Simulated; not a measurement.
# TePt: two normal modes frozen in

A grid of calculations on TePt (P6_3/mmc, No. 194; 4 atoms in the cell), to see where the energy is lowest and how it rises around there.

Method: DFT LDA, scalar-relativistic, plane waves, PAW.

10 further runs of the same task are left out: 1 that didn't finish, 9 set aside as unsound or not needed. Runs told in other sessions of the task aren't counted.

## (1) Starting point

Symmetry: P6_3/mmc, No. 194, hexagonal system. The conventional cell has a = 4.198 Å, b = 4.198 Å, c = 5.504 Å, α = 90.00°, β = 90.00°, γ = 120.00°. Te (site symmetry -6m2) has 6 Pt at 2.79 Å in its first shell of neighbours. Around Pt (site symmetry -3m) lie 2 Pt at 2.75 Å and 6 Te at 2.79 Å.

As a file:

```cif
data_structure
_symmetry_space_group_name_H-M 'P6_3/mmc'
_symmetry_Int_Tables_number 194
_cell_length_a 4.1983
_cell_length_b 4.1983
_cell_length_c 5.5041
_cell_angle_alpha 90.000
_cell_angle_beta 90.000
_cell_angle_gamma 120.000
_cell_volume 84.02
loop_
_atom_site_label
_atom_site_type_symbol
_atom_site_symmetry_multiplicity
_atom_site_Wyckoff_symbol
_atom_site_fract_x
_atom_site_fract_y
_atom_site_fract_z
_atom_site_occupancy
Te1 Te 2 c 0.33333 0.66667 0.25000 1
Pt1 Pt 2 a 0.00000 0.00000 0.00000 1
```

This cell was relaxed beforehand with the same method: volume 21.00 Å³/atom, gap on the mesh none (metal).

## (2) The zero of the map

Contents of input.yaml:

```yaml
crystal:
  lattice:
    - [4.198298589, 0.0, 0.0]
    - [-2.0991492945, 3.6358332308, 0.0]
    - [0.0, 0.0, 5.50407401]
  atoms:
    - { symbol: Te, position: [0.3333333333, 0.6666666667, 0.25] }
    - { symbol: Te, position: [0.6666666667, 0.3333333333, 0.75] }
    - { symbol: Pt, position: [0.0, 0.0, 0.0] }
    - { symbol: Pt, position: [0.0, 0.0, 0.5] }
basis:
  ecutwfc: 420
kpoints:
  mp_grid: { grid: [12, 12, 8] }
hamiltonian:
  xc: lda
  pseudopotentials: { kind: paw, paw: { folder: soft_1 } }
scf:
  occupations: { method: gaussian, width: 0.15 }
output:
  forces: true
  stress: true
  eigenvalues: true
  write_density: true
  write_potential: true
  elf: true
  volumetric_format: npy
```

Run with:

```sh
dft run input.yaml --threads 2 --pin off --max-ram 4096MiB --backend cpu --events-out ev --progress --plain --runs-dir out
```

Output (excerpt; [...] marks lines left out):

```text
Warning: <dir> the record states the generating functional pbe (its physics header spells it `PBE`), which answers neither for hamiltonian.xc's functional nor for the lda family's — results may be inconsistent (PPs are generated against a specific XC)
[...]
Warning: RAYON_NUM_THREADS=2 ignored (pool sized by the plan → 2); use --threads N
[...]
Pseudopotentials: kind: paw
Pseudopotential: Te, paw, valence charge 16, recommended cutoff 420 eV (normal), <dir>
Pseudopotential: Pt, paw, valence charge 18, recommended cutoff 420 eV (normal), <dir>
Functional definition: SPW92
[...]
Crystal: 4 atoms, lattice volume = 84.016 Å³
Basis set: ecut = 420 eV, 1621 PW (Γ)
Bands: 41, of which v1, the nominal top of the filled ones, is band 34 counted from 1 (33 counted from 0)
Symmetry: 24 space group operations
[...]
SCF iter   8: F=-38147.932259 eV  HF=-38147.932259 eV  |F-HF|=1.23e-8  |Δ(HF+E_count)|=   9.68e-8  Δρ=6.02e-6  dr2=3.38e-8  ethr=1.47e-10  ⟨swp⟩=15.4  Hψ=30578  notcnv=0
[...]
SCF converged after 8 iterations
Free energy (F): -38147.932259 eV
[...]
E sigma→0 (E₀):  -38147.919339 eV
Entropy (-TS):   -0.025840 eV (-6.460 meV/atom)
Fermi energy:    16.231555 eV
[...]
--- Forces (eV/Å), atoms counted from 1 ---
  atom   1  Te    -0.00000000     0.00000000     0.00000000
  atom   2  Te    -0.00000000    -0.00000000     0.00000000
  atom   3  Pt     0.00000000     0.00000000    -0.00000000
  atom   4  Pt    -0.00000000     0.00000000     0.00000000
[...]
--- Stress (GPa, compression-positive) ---
        0.028626       0.000000       0.000000
       -0.000000       0.028626       0.000000
        0.000000       0.000000      -0.028780
  P = ⅓ Tr σ = 0.0095 GPa (0.095 kbar)
--- Band table (eV; the first three rows and the last of 95) ---
[...]
```

Run time: 11 s. Hardware: 2 threads of Arm Neoverse V2, shared host; peak memory 0.49 GiB.

Density in a lattice plane of the grid's cell (edges 4.20 and 5.50 Å, at 0.000 of the third edge), which holds Pt.

Values in e/Å³, 12 rows by 10 columns:
```
 7.63  4.90  1.06  0.30  0.18  0.16  0.18  0.30  1.06  4.90
 1.34  0.87  0.38  0.23  0.22  0.23  0.22  0.23  0.38  0.87
 0.39  0.33  0.24  0.21  0.25  0.28  0.25  0.21  0.24  0.33
 1.34  0.87  0.38  0.23  0.22  0.23  0.22  0.23  0.38  0.87
 7.63  4.90  1.06  0.30  0.18  0.16  0.18  0.30  1.06  4.90
11.81  8.28  1.91  0.35  0.16  0.12  0.16  0.35  1.91  8.28
 7.63  4.90  1.06  0.30  0.18  0.16  0.18  0.30  1.06  4.90
 1.34  0.87  0.38  0.23  0.22  0.23  0.22  0.23  0.38  0.87
 0.39  0.33  0.24  0.21  0.25  0.28  0.25  0.21  0.24  0.33
 1.34  0.87  0.38  0.23  0.22  0.23  0.22  0.23  0.38  0.87
 7.63  4.90  1.06  0.30  0.18  0.16  0.18  0.30  1.06  4.90
11.81  8.28  1.91  0.35  0.16  0.12  0.16  0.35  1.91  8.28
```
Columns run along the first of these edges and rows up along the second, over one cell in 10 and 12 even steps from the bottom left corner. Atoms in the plane (fractional): Pt at (0.00, 0.00), Pt at (0.00, 0.50).

ELF in the same plane.

Ten even steps from '0' (0.15) to '9' (0.62):
```
998743211111234789
887533333333333578
554323345554332345
322223456665432222
322223456665432222
322223456665432222
554323345554332345
887533333333333578
998743211111234789
998753210001235789
998743211111234789
887533333333333578
554323345554332345
322223456665432222
322223456665432222
322223456665432222
554323345554332345
887533333333333578
998743211111234789
998753210001235789
```
Columns run along the first of these edges and rows up along the second, over one cell in 18 and 20 even steps from the bottom left corner. Atoms in the plane (fractional): Pt at (0.00, 0.00), Pt at (0.00, 0.50).

Both are smooth fields of the valence electrons: close to the nuclei they are not physical.

Outside the cores ELF peaks at 0.53 beside Te, off the lines to its neighbours, 1.2 Å from Te.

## (3) Changing settings: mp_grid.shift [0.5, 0.5, 0.5], dispersion d3bjatm, eigensolver.kind davidson, ecutwfc left out

Contents of input.yaml:

```yaml
crystal:
  lattice:
    - [4.198298589, 0.0, 0.0]
    - [-2.0991492945, 3.6358332308, 0.0]
    - [0.0, 0.0, 5.50407401]
  atoms:
    - { symbol: Te, position: [0.3333333333, 0.6666666667, 0.25] }
    - { symbol: Te, position: [0.6666666667, 0.3333333333, 0.75] }
    - { symbol: Pt, position: [0.0, 0.0, 0.0] }
    - { symbol: Pt, position: [0.0, 0.0, 0.5] }
kpoints:
  mp_grid: { grid: [12, 12, 8], shift: [0.5, 0.5, 0.5] }
hamiltonian:
  xc: lda
  pseudopotentials: { kind: paw, paw: { folder: soft_1 } }
  dispersion: d3bjatm
scf:
  occupations: { method: gaussian, width: 0.15 }
  eigensolver: { kind: davidson }
output:
  forces: true
  eigenvalues: true
  stress: true
```

Run with:

```sh
dft run input.yaml --threads 2 --pin off --max-ram 4096MiB --backend cpu --events-out ev --progress --plain --runs-dir out
```

Output (excerpt; [...] marks lines left out):

```text
Warning: <dir> the record states the generating functional pbe (its physics header spells it `PBE`), which answers neither for hamiltonian.xc's functional nor for the lda family's — results may be inconsistent (PPs are generated against a specific XC)
[...]
Warning: crystal.symmetry: narrowed to the stabiliser of the k-point mesh — unitary ops 24 → 8; excluded 16 operations that carry a point of the 12×12×8 mesh (shift [0.5, 0.5, 0.5]) off the mesh (the run samples exactly the mesh kpoints.mp_grid names, as under crystal.symmetry.detect: [...]
Warning: the engine holds no damping parameters fitted to this dispersion correction and functional, so the run takes those fitted to pbe (hamiltonian.dispersion, under Limitations)
[...]
Warning: RAYON_NUM_THREADS=2 ignored (pool sized by the plan → 2); use --threads N
[...]
SCF converged after 8 iterations
Free energy (F): -38150.219943 eV
[...]
E sigma→0 (E₀):  -38150.207820 eV
Entropy (-TS):   -0.024246 eV (-6.061 meV/atom)
Fermi energy:    16.223431 eV
[...]
--- Forces (eV/Å), atoms counted from 1 ---
  atom   1  Te    -0.00442541     0.00255501     0.00000000
  atom   2  Te     0.00442541    -0.00255501     0.00000000
  atom   3  Pt    -0.00000000    -0.00000000     0.00000000
  atom   4  Pt     0.00000000    -0.00000000     0.00000000
[...]
--- Stress (GPa, compression-positive) ---
       -4.088609      -0.011665       0.000000
       -0.011665      -4.102078       0.000000
        0.000000       0.000000      -4.308961
  P = ⅓ Tr σ = -4.1665 GPa (-41.665 kbar)
--- Band table (eV; the first three rows and the last of 168) ---
[...]
```

Run time: 21 s. Hardware: 2 threads of Arm Neoverse V2, shared host; peak memory 0.55 GiB.

```tsv
run	ending	energy change	pressure (GPa)	gap (eV)	force (eV/Å)	cycles	time
step 2	converged	0	0.0	0.00	0.00	8	11 s
variant	converged	-571.9 meV/atom (dispersion and other settings together)	-4.2	0.00	0.01	8	21 s
```

Changing the k-point mesh, dispersion term and solver moves the energy by -571.9 meV/atom, and the pressure goes from 0.0 to -4.2 GPa.

## (4) Harmonic modes of this cell

input.yaml, as its differences from that of step 2:

```diff
@@ -20,8 +20,8 @@
 output:
-  forces: true
-  stress: true
   eigenvalues: true
-  write_density: true
-  write_potential: true
-  elf: true
-  volumetric_format: npy
+phonons:
+  method: fd
+  supercell: [1, 1, 1]
+  amplitude: 0.02
+  eigenvectors: true
+  dielectric: false
```

Run with:

```sh
dft run input.yaml --threads 2 --pin off --max-ram 4096MiB --backend cpu --events-out ev --progress --plain --runs-dir out
```

Output (excerpt; [...] marks lines left out):

```text
Warning: <dir> the record states the generating functional pbe (its physics header spells it `PBE`), which answers neither for hamiltonian.xc's functional nor for the lda family's — results may be inconsistent (PPs are generated against a specific XC)
[...]
Warning: RAYON_NUM_THREADS=2 ignored (pool sized by the plan → 2); use --threads N
[...]
[... 4 set-up lines as earlier in the session ...]
[...]
  ASR residual: 3.317e-3 → 0.000e0 eV/Å²; symmetrization residual: 1.686e-3 eV/Å²
  largest component of a force at the reference: 1.5e-16 eV/Å
  ASR residual per site (eV/Å²): 3.32e-3 3.32e-3 3.16e-3 3.16e-3
  Γ frequencies (cm⁻¹): 0.00 0.00 0.00 41.27 41.27 93.37 114.00 114.00 119.10 119.10 132.13 161.52
  density of states and harmonic sums: on the 17×17×11 q-mesh, interpolated from the force constants of a 1×1×1 supercell (no non-analytic term)
  largest difference from the sums on the solved wave vectors: F 6.61e-1 eV, S 9.19e-4 and C_V 2.58e-4 eV/K
[...]
```

Wall time 1.9 min (2 threads of Arm Neoverse V2, shared host); peak memory 1.1 GiB.

The modes, lowest first (cm⁻¹, without the LO–TO term): 1: 0, 2: 0, 3: 0, 4: 41, 5: 41, 6: 93, 7: 114, 8: 114, 9: 119, 10: 119, 11: 132, 12: 162. Three modes near zero are the rigid translations.

## (5) Setting up the map

The energy is mapped over two normal modes frozen in (zone-centre modes of the cell shown).

First coordinate, amplitude of mode 4 (41 cm⁻¹), largest displacement: 7 values from −0.496 Å. Second coordinate, amplitude of mode 7 (114 cm⁻¹), largest displacement: 7 values from −0.222 Å.

Nothing else is relaxed (the cell and all other modes fixed). Energies count from the relaxed high-symmetry cell. Points are written as (first, second).

Displacement patterns for an amplitude of 1 (Å):

```tsv
atom	x1	y1	z1	x2	y2	z2
Te1	0.000	0.000	0.000	1.000	0.000	0.000
Te2	0.000	0.000	0.000	-1.000	0.000	0.000
Pt3	1.000	0.000	0.000	0.000	0.000	0.000
Pt4	-1.000	0.000	0.000	0.000	0.000	0.000
```

Of the runs on the grid, 8 are shown in the steps below; the others differ only in the two coordinates.

## (6) The run at (−0.496 Å, −0.222 Å)

Contents of input.yaml:

```yaml
crystal:
  lattice:
    - [4.198298589, 0.0, 0.0]
    - [-2.0991492945, 3.6358332308, 0.0]
    - [0.0, 0.0, 5.50407401]
  atoms:
    - { symbol: Te, position: [0.2804547695, 0.6666666667, 0.25] }
    - { symbol: Te, position: [0.7195452305, 0.3333333333, 0.75] }
    - { symbol: Pt, position: [-0.1181430976, 0.0, 0.0] }
    - { symbol: Pt, position: [0.1181430976, 0.0, 0.5] }
basis:
  ecutwfc: 420
kpoints:
  mp_grid: { grid: [12, 12, 8] }
hamiltonian:
  xc: lda
  pseudopotentials: { kind: paw, paw: { folder: soft_1 } }
scf:
  occupations: { method: gaussian, width: 0.15 }
output:
  forces: true
  stress: true
  eigenvalues: true
  write_density: true
  write_potential: true
  elf: true
  volumetric_format: npy
```

Run with:

```sh
dft run input.yaml --threads 2 --pin off --max-ram 4096MiB --backend cpu --events-out ev --progress --plain --runs-dir out
```

Output:

```text
Warning: <dir> the record states the generating functional pbe (its physics header spells it `PBE`), which answers neither for hamiltonian.xc's functional nor for the lda family's — results may be inconsistent (PPs are generated against a specific XC)
Warning: <dir> the record states the generating functional pbe (its physics header spells it `PBE`), which answers neither for hamiltonian.xc's functional nor for the lda family's — results may be inconsistent (PPs are generated against a specific XC)
Warning: RAYON_NUM_THREADS=2 ignored (pool sized by the plan → 2); use --threads N
Engine: dft, aarch64-unknown-linux-gnu
[... 4 set-up lines as earlier in the session ...]
  exchange = slater_x
  correlation = pw_c
Crystal: 4 atoms, lattice volume = 84.016 Å³
Basis set: ecut = 420 eV, 1621 PW (Γ)
Bands: 41, of which v1, the nominal top of the filled ones, is band 34 counted from 1 (33 counted from 0)
Symmetry: 2 space group operations
Space group: P21 (ITA 4), of the structure as read, at distance tolerance 4.4e-5 Å
k-points: 370 of 1152 (time reversal used)
Non-local potential: Te, projectors of the file, l = 0: 2, l = 1: 2, l = 2: 2, l = 3: 1
Non-local potential: Pt, projectors of the file, l = 0: 3, l = 1: 2, l = 2: 2, l = 3: 1
PAW form: soft (Blöchl's): semilocal exchange-correlation on the pseudo side does not see the compensation charge
PAW frozen core: Te, regenerated for the run's functional, and the local potential with it (the file was generated under x = pbe(κ = 0.804, μ = 0.2195149727645171), c = pbe(β = 0.06672455060314922))
PAW frozen core: Pt, regenerated for the run's functional, and the local potential with it (the file was generated under x = pbe(κ = 0.804, μ = 0.2195149727645171), c = pbe(β = 0.06672455060314922))
PAW one-centre angular grid: Te, 590 points (default); XC on 64 Gauss nodes
PAW one-centre angular grid: Pt, 590 points (default); XC on 64 Gauss nodes
Initial density: superposition of atomic densities (chi_scale 0.1, normalization cell, long waves kept (reshape's long-wave potential 0.00 eV rms))
Initial wavefunctions: pseudopotential atomic-orbital guess
Functional: x = slater, c = lda
SCF iter   1: F=—  HF=-38147.481926 eV  |F-HF|=—  |Δ(HF+E_count)|=         —  Δρ=6.42e-2  dr2=4.00e0  ethr=3.10e-3  ⟨swp⟩=8.4  Hψ=66600  notcnv=0
preconditioner: auto → Kerker (q_TF=auto, 2.634 Å⁻¹)  [metal: Δε(μ)=0.004 eV  Ē_g=9.009 eV  σ=0.150 eV  W_gap=0.02  n_scr=22 (ndim 8)  ℏωp=22.9 eV  f_vac=0.001  D(μ)=1.87/eV (n_scr^D=8)]
SCF iter   2: F=—  HF=-38146.734207 eV  |F-HF|=—  |Δ(HF+E_count)|=   7.48e-1  Δρ=3.10e-2  dr2=9.02e-1  ethr=3.10e-3  ⟨swp⟩=2.4  Hψ=23194  notcnv=0  defer=619
SCF iter   3: F=—  HF=-38146.533978 eV  |F-HF|=—  |Δ(HF+E_count)|=   2.00e-1  Δρ=4.36e-3  dr2=1.00e-2  ethr=1.33e-3  ⟨swp⟩=2.0  Hψ=21229  notcnv=0  defer=619
SCF iter   4: F=—  HF=-38146.533749 eV  |F-HF|=—  |Δ(HF+E_count)|=   2.29e-4  Δρ=6.58e-4  dr2=4.17e-4  ethr=1.48e-5  ⟨swp⟩=2.9  Hψ=30970  notcnv=0  defer=616
SCF iter   5: F=—  HF=-38146.533732 eV  |F-HF|=—  |Δ(HF+E_count)|=   1.64e-5  Δρ=2.25e-4  dr2=7.19e-5  ethr=6.13e-7  ⟨swp⟩=2.3  Hψ=24480  notcnv=0  defer=616
SCF iter   6: F=—  HF=-38146.533723 eV  |F-HF|=—  |Δ(HF+E_count)|=   9.44e-6  Δρ=7.64e-5  dr2=8.13e-6  ethr=1.06e-7  ⟨swp⟩=2.0  Hψ=23637  notcnv=0  defer=616
SCF iter   7: F=—  HF=-38146.533721 eV  |F-HF|=—  |Δ(HF+E_count)|=   1.50e-6  Δρ=2.51e-5  dr2=6.60e-7  ethr=1.19e-8  ⟨swp⟩=2.5  Hψ=22733  notcnv=0  defer=616
SCF iter   8: F=-38146.533721 eV  HF=-38146.533721 eV  |F-HF|=7.84e-9  |Δ(HF+E_count)|=   5.26e-8  Δρ=6.50e-6  dr2=4.29e-8  ethr=1.47e-10  ⟨swp⟩=16.1  Hψ=116415  notcnv=0
SCF 1 converged in 8 iterations: F = -38146.533721 eV  dr2 = 4.29e-8
SCF converged after 8 iterations
Free energy (F): -38146.533721 eV
Harris-Foulkes:  -38146.533721 eV  (|F-HF|=7.84e-9)
Internal energy: -38146.514481 eV  (E = F + TS)
E sigma→0 (E₀):  -38146.524101 eV
Entropy (-TS):   -0.019241 eV (-4.810 meV/atom)
Fermi energy:    16.306830 eV
--- Per-component energies (eV) ---
  E_band       = -849.698130
  E_kinetic    = 1557.115329
  E_local      = -6689.040802  (includes V_loc(G=0)·N_el)
  E_nonlocal   = 567.235312
  E_hartree    = 2958.240474
  E_xc         = -711.555047
  E_vxc        = -754.490975  (∫ρ·V_xc dr)
  E_paw        = -27453.377953  (= ΣΔE_a)
  E_vpaw       = -1446.993803  (= ΣTr[D̂ρ^β])
  E_aug_tail   = 0.002359  (compensation charges beyond the density's cutoff)
  E_ewald      = -8377.419253
  E_core_change = 2.285101  (= ΣΔE_core)
  E_smearing   = -0.019241  (= −TS)
  E_closure    = 0.000000  (closes the sum)
  Σ components = -38146.533721   (vs F -38146.533721, Δ=0.00e0)
--- Forces (eV/Å), atoms counted from 1 ---
  atom   1  Te     2.73935580    -2.40237003    -2.46696567
  atom   2  Te    -2.73935580     2.40237003    -2.46696567
  atom   3  Pt     3.00460880    -2.15299727     2.46696896
  atom   4  Pt    -3.00460880     2.15299727     2.46696896
  max |Σ_I F_I| component: 6.57e-6 eV/Å
--- Stress (GPa, compression-positive) ---
       16.869139      -7.976899      -0.000000
       -7.976900      11.281615       0.000000
       -0.000000       0.000000      10.075577
  P = ⅓ Tr σ = 12.7421 GPa (127.421 kbar)
--- Band table (eV; the first three rows and the last of 370) ---
  k-point 0: bands = ["-82.7109", "-82.7058", "-37.0992", "-37.0436", "-36.7662", "-36.7230", "-36.6891", "-36.6561", "-21.6151", "-21.6123", "-21.5993", "-21.5856", "-21.5699", "-21.5678", "-21.5643", "-21.5594", "-21.5512", "-21.5497", "1.6867", "4.3731", "8.4842", "9.7131", "10.1433", "11.4428", "11.5122", "11.6948", "11.8803", "12.3754", "12.6085", "12.6279", "14.5747", "15.4767", "15.8529", "17.2634", "17.5184", "18.0437", "18.5734", "19.0569", "20.7455", "22.7724", "23.9588"]
  k-point 1: bands = ["-82.7107", "-82.7060", "-37.0969", "-37.0455", "-36.7645", "-36.7245", "-36.6882", "-36.6578", "-21.6149", "-21.6124", "-21.5987", "-21.5861", "-21.5697", "-21.5678", "-21.5642", "-21.5597", "-21.5511", "-21.5497", "1.7559", "4.1941", "8.6968", "9.7303", "10.1669", "11.1583", "11.3976", "11.7722", "11.9259", "12.3780", "12.7589", "12.7783", "14.6022", "15.2375", "15.9147", "17.0743", "17.4732", "18.1391", "18.8308", "19.0276", "20.8403", "22.5545", "23.6801"]
  k-point 2: bands = ["-82.7101", "-82.7066", "-37.0904", "-37.0511", "-36.7596", "-36.7288", "-36.6853", "-36.6622", "-21.6146", "-21.6126", "-21.5972", "-21.5875", "-21.5694", "-21.5679", "-21.5639", "-21.5604", "-21.5510", "-21.5499", "1.9601", "3.7592", "9.2094", "9.7711", "10.2563", "10.7658", "11.3180", "11.4997", "12.0184", "12.4689", "13.0060", "13.0439", "14.7421", "14.7837", "16.0321", "16.8213", "17.3080", "18.0670", "19.1505", "19.3544", "21.0605", "22.0480", "23.2068"]
  k-point 369: bands = ["-82.7083", "-82.7083", "-37.0709", "-37.0709", "-36.7446", "-36.7446", "-36.6751", "-36.6751", "-21.6149", "-21.6149", "-21.5921", "-21.5921", "-21.5688", "-21.5688", "-21.5614", "-21.5614", "-21.5495", "-21.5495", "3.4667", "3.4667", "9.1222", "9.1222", "10.3415", "10.3415", "11.2098", "11.2098", "12.2845", "12.2845", "12.7626", "12.7626", "13.6678", "13.6678", "15.4472", "15.4472", "16.7021", "16.7021", "19.6939", "19.6939", "22.8457", "22.8457", "24.8262"]
```

It took 76 s on 2 threads of Arm Neoverse V2, shared host; peak memory 0.98 GiB.

Density in a lattice plane of the grid's cell (edges 4.20 and 5.50 Å, at 0.000 of the third edge), which holds Pt.

Values in e/Å³, 12 rows by 10 columns:
```
 3.95  0.72  0.19  0.11  0.12  0.20  0.44  1.58  5.64  7.54
 0.73  0.30  0.16  0.13  0.16  0.25  0.37  0.58  1.06  1.34
 0.30  0.27  0.23  0.21  0.23  0.28  0.31  0.30  0.30  0.29
 0.72  1.32  0.99  0.47  0.30  0.25  0.22  0.20  0.20  0.31
 3.94  7.53  5.64  1.53  0.40  0.21  0.15  0.14  0.22  0.72
 7.14 11.62  9.40  2.90  0.49  0.18  0.11  0.11  0.24  1.24
 3.95  7.54  5.64  1.58  0.44  0.20  0.12  0.11  0.19  0.72
 0.73  1.34  1.06  0.58  0.37  0.25  0.16  0.13  0.16  0.30
 0.30  0.29  0.30  0.30  0.31  0.28  0.23  0.21  0.23  0.27
 0.72  0.31  0.20  0.20  0.22  0.25  0.30  0.47  0.99  1.32
 3.94  0.72  0.22  0.14  0.15  0.21  0.40  1.53  5.64  7.53
 7.14  1.24  0.24  0.11  0.11  0.18  0.49  2.90  9.40 11.62
```
Columns run along the first of these edges and rows up along the second, over one cell in 10 and 12 even steps from the bottom left corner. Atoms in the plane (fractional): Pt at (0.88, 0.00), Pt at (0.12, 0.50).

ELF in the same plane.

Ten even steps from '0' (0.12) to '9' (0.61):
```
875320001344578999
753210012455567898
432211124566555666
222222345566654333
222233455556654332
233333456655543222
467654456555432212
789876444443222235
899987543321112347
999998643210012368
899987544310002357
789876555421001235
466655566542111223
233345666554322222
223345665555433222
222234555665433333
421223455565445676
753222234444467898
874321112334578999
986321001234689999
```
Columns run along the first of these edges and rows up along the second, over one cell in 18 and 20 even steps from the bottom left corner. Atoms in the plane (fractional): Pt at (0.88, 0.00), Pt at (0.12, 0.50).

Both are smooth fields of the valence electrons: close to the nuclei they are not physical.

Maxima of ELF outside the ion cores: 0.58 beside Te, off the lines to its neighbours, 1.2 Å from Te; 0.54 on the Te–Pt line, 1.2 Å from Te.

That is 1.40 eV from the zero.

[end of part 1 of 2]
